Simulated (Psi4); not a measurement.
# BHLYP/def2-TZVP (core potential) run of IBr (iodine monobromide)

What is the vertical singlet–triplet gap of IBr (iodine monobromide) at BHLYP/def2-TZVP (core potential)? 

The results are computed with Psi4 1.11.

29 further runs of the same task are left out: 28 that didn't finish, 1 set aside as unsound or not needed.

**The experiment to reproduce.**

NIST CCCBDB quotes, for the gas: dipole moment 0.74 D.

The runs below are set against these values where they give the same quantity.

### 1 The molecule

IBr has 2 atoms, charge 0, and is taken as a singlet. SMILES: `BrI`. The coordinates come from a PBE0-D4/def2-TZVP relaxation.

Bond lengths: Br1–I2 2.464 Å.

### 2 Energy and forces at BHLYP/def2-TZVP (core potential)

File job.json:

```json
{
  "schema_name": "qcschema_input",
  "schema_version": 1,
  "molecule": {
    "schema_name": "qcschema_molecule",
    "schema_version": 2,
    "symbols": ["Br", "I"],
    "geometry": [0.0, 0.0, -0.00546131, 0.0, 0.0, 4.65035143],
    "molecular_charge": 0,
    "molecular_multiplicity": 1,
    "fix_symmetry": "c1",
    "fix_com": true,
    "fix_orientation": true
  },
  "driver": "gradient",
  "model": {
    "method": "bhhlyp",
    "basis": "def2-TZVP"
  },
  "keywords": {
    "puream": true,
    "e_convergence": 1e-09,
    "d_convergence": 1e-08,
    "scf_type": "pk",
    "dft_radial_points": 99,
    "dft_spherical_points": 590
  }
}
```

Command:

```sh
$ psi4 --qcschema job.json -n 1 --memory 2200MB
```

stdout:

```text
[...]
    !!!  WARNING: ECP capability is in beta. Please check occupations closely.  !!!
[...]
  Running in c1 symmetry.
[...]
  Nuclear repulsion =  187.937111920871615
[...]
  Multiplicity = 1
[...]
  Nalpha       = 30
  Nbeta        = 30
[...]
    Number of basis functions: 98
[...]
   @RKS iter   1: -2871.45979571451880   -3.79929e+00   1.49538e-02 DIIS/ADIIS
[...]
   @RKS iter  11: -2871.81147885505698   -3.63798e-12   2.38795e-09 DIIS
[...]
    Orbital Energies [Eh]
    ---------------------
    Doubly Occupied:
       1A   -485.626546     2A    -63.545000     3A    -57.186574
       4A    -57.182905     5A    -57.182905     6A     -9.162286
       7A     -7.229347     8A     -6.911416     9A     -6.898878
      10A     -6.898878    11A     -5.193217    12A     -5.176525
      13A     -5.176525    14A     -2.885360    15A     -2.881281
      16A     -2.881281    17A     -2.869788    18A     -2.869787
      19A     -2.108159    20A     -2.102302    21A     -2.102302
      22A     -2.086896    23A     -2.086896    24A     -0.911960
      25A     -0.771197    26A     -0.448736    27A     -0.402520
      28A     -0.402520    29A     -0.318212    30A     -0.318212
[...]
  @RKS Final Energy: -2871.81147885505698
   => Energetics <=
    Nuclear Repulsion Energy =            187.9371119208716152
    One-Electron Energy =               -4474.8446620715394602
    Two-Electron Energy =                1473.2289935480669101
    DFT Exchange-Correlation Energy =     -58.1329222524562113
    Empirical Dispersion Energy =           0.0000000000000000
    VV10 Nonlocal Energy =                  0.0000000000000000
    Total Energy =                      -2871.8114788550574303
[...]
 Multipole Moments:
 ------------------------------------------------------------------------------------
     Multipole            Electronic (a.u.)      Nuclear  (a.u.)        Total (a.u.)
 ------------------------------------------------------------------------------------
 L = 1.  Multiply by 2.5417464519 to convert [e a0] to [Debye]
 Dipole X            :         -0.0000000            0.0000000           -0.0000000
 Dipole Y            :          0.0000000            0.0000000            0.0000000
 Dipole Z            :       -115.7594388          116.0676399            0.3082011
 Magnitude           :                                                    0.3082011
[...]
  -Total Gradient:
     Atom            X                  Y                   Z
    ------   -----------------  -----------------  -----------------
       1       -0.000000001331     0.000000000088     0.001729480962
       2        0.000000001331    -0.000000000089    -0.001725433139
[...]
```

The result, in JSON:

```text
{
 "driver": "gradient",
 "model": {
  "method": "bhhlyp",
  "basis": "def2-TZVP"
 },
 "success": true,
 "return_result": [-1.3307808643164558e-09, 8.773465893591399e-11, 0.001729480961664226, 1.3313761228621881e-09, -8.857602034895831e-11, -0.001725433139356164],
 "properties": {
  "calcinfo_nbasis": 98,
  "calcinfo_nmo": 98,
  "calcinfo_nalpha": 30,
  "calcinfo_nbeta": 30,
  "calcinfo_natom": 2,
  "nuclear_repulsion_energy": 187.93711192087162,
  "return_energy": -2871.811478855057,
  "return_gradient": [-1.3307808643164558e-09, 8.773465893591399e-11, 0.001729480961664226, 1.3313761228621881e-09, -8.857602034895831e-11, -0.001725433139356164],
  "scf_one_electron_energy": -4474.8446620715395,
  "scf_two_electron_energy": 1473.228993548067,
  "scf_xc_energy": -58.13292225245621,
  "scf_dipole_moment": [-4.5542824169844495e-08, 3.0955539169131735e-09, 0.3082011254528112],
  "scf_total_energy": -2871.811478855057,
  "scf_total_gradient": [-1.3307808643164558e-09, 8.773465893591399e-11, 0.001729480961664226, 1.3313761228621881e-09, -8.857602034895831e-11, -0.001725433139356164],
  "scf_iterations": 11
 }
}
```

It took 25 s on 1 thread of Intel Xeon Platinum 8259CL at 2.50GHz (Skylake/Cascade Lake), shared host; peak memory 0.66 GiB.

### 3 The triplet, same level

File run.py:

```python
import numpy as np
from ase.calculators.psi4 import Psi4
from ase import Atoms

mol = Atoms(['Br', 'I'], positions=[
    [0.000000, 0.000000, -0.002890],
    [0.000000, 0.000000, 2.460860],
])
calc = Psi4(atoms=mol, method='bhhlyp', basis='def2-TZVP', memory='2200MB', num_threads=1, charge=0, multiplicity=3, label='calc', reference='uks')
calc.psi4.set_options({'puream': True, 'e_convergence': 1e-09, 'd_convergence': 1e-08, 'scf_type': 'pk', 'dft_radial_points': 99, 'dft_spherical_points': 590, 'maxiter': 100})
mol.calc = calc

forces = mol.get_forces()
print(f'energy: {mol.get_potential_energy():.6f} eV')
print('forces / eV A^-1')
print(np.round(forces, 5))
```

Command:

```sh
$ python run.py
```

calc.dat:

```text
[...]
    !!!  WARNING: ECP capability is in beta. Please check occupations closely.  !!!
[...]
  Running in c1 symmetry.
[...]
  Nuclear repulsion =  187.937111856418085
[...]
  Multiplicity = 3
[...]
  Nalpha       = 31
  Nbeta        = 29
[...]
    Number of basis functions: 98
[...]
   @UKS iter   1: -2871.37200871950790   -3.71150e+00   1.51021e-02 ADIIS/DIIS
[...]
   @UKS iter  13: -2871.73540113453691   -1.08230e-10   8.72070e-09 DIIS
[...]
   @S^2 Observed:                2.009834157E+00
[...]
    Orbital Energies [Eh]
    ---------------------
    Alpha Occupied:
       1A   -485.607990     2A    -63.526962     3A    -57.168110
       4A    -57.167327     5A    -57.164370     6A     -9.147126
       7A     -7.239782     8A     -6.892721     9A     -6.890469
      10A     -6.882094    11A     -5.198773    12A     -5.194868
      13A     -5.183500    14A     -2.866637    15A     -2.866193
      16A     -2.860194    17A     -2.858689    18A     -2.857150
      19A     -2.115509    20A     -2.114458    21A     -2.105367
      22A     -2.102251    23A     -2.100315    24A     -0.924513
      25A     -0.806442    26A     -0.479465    27A     -0.428038
      28A     -0.404032    29A     -0.354944    30A     -0.327291
      31A     -0.243243
[...]
  @UKS Final Energy: -2871.73540113453691
   => Energetics <=
    Nuclear Repulsion Energy =            187.9371118564180847
    One-Electron Energy =               -4475.1725398795770161
    Two-Electron Energy =                1473.6402898786031983
    DFT Exchange-Correlation Energy =     -58.1402629899812737
    Empirical Dispersion Energy =           0.0000000000000000
    VV10 Nonlocal Energy =                  0.0000000000000000
    Total Energy =                      -2871.7354011345373692
[...]
 Multipole Moments:
 ------------------------------------------------------------------------------------
     Multipole            Electronic (a.u.)      Nuclear  (a.u.)        Total (a.u.)
 ------------------------------------------------------------------------------------
 L = 1.  Multiply by 2.5417464519 to convert [e a0] to [Debye]
 Dipole X            :          0.0000001            0.0000000            0.0000001
 Dipole Y            :         -0.0000000            0.0000000           -0.0000000
 Dipole Z            :         56.3052754          -55.8431594            0.4621160
 Magnitude           :                                                    0.4621160
[...]
  -Total Gradient:
     Atom            X                  Y                   Z
    ------   -----------------  -----------------  -----------------
       1       -0.000000000113    -0.000000000005     0.076976860287
       2        0.000000000113     0.000000000005    -0.076976068593
[...]
```

The script printed:

```text
energy: -78143.900560 eV
forces / eV A^-1
[[ 0.       0.      -3.95831]
 [-0.      -0.       3.95827]]
```

Wall time 28 s (1 thread of Intel Xeon Platinum 8259CL at 2.50GHz (Skylake/Cascade Lake), shared host); peak memory 0.69 GiB.

### 4 Summary of results

At BHLYP/def2-TZVP (core potential):

```
                                        quantity           value
                           singlet: total energy  -2871.81148 Eh
                          singlet: dipole moment          0.78 D
                            singlet: HOMO energy        -8.66 eV
                            singlet: LUMO energy        -2.62 eV
                          singlet: HOMO–LUMO gap         6.04 eV
               singlet: largest force on an atom      0.089 eV/Å
                           triplet: total energy  -2871.73540 Eh
                          triplet: dipole moment          1.17 D
     triplet: HOMO energy (highest over α and β)        -6.62 eV
      triplet: LUMO energy (lowest over α and β)        -4.72 eV
                                   triplet: ⟨S²⟩           2.010
               triplet: largest force on an atom      3.958 eV/Å
vertical energy of the triplet above the singlet        2.070 eV
```

At this shape the triplet lies 2.07 eV (48 kcal/mol) above the singlet. At BHLYP/def2-TZVP: The measured dipole moment is 0.74 D (NIST CCCBDB); the computed value is 0.04 D (6 %) too high.
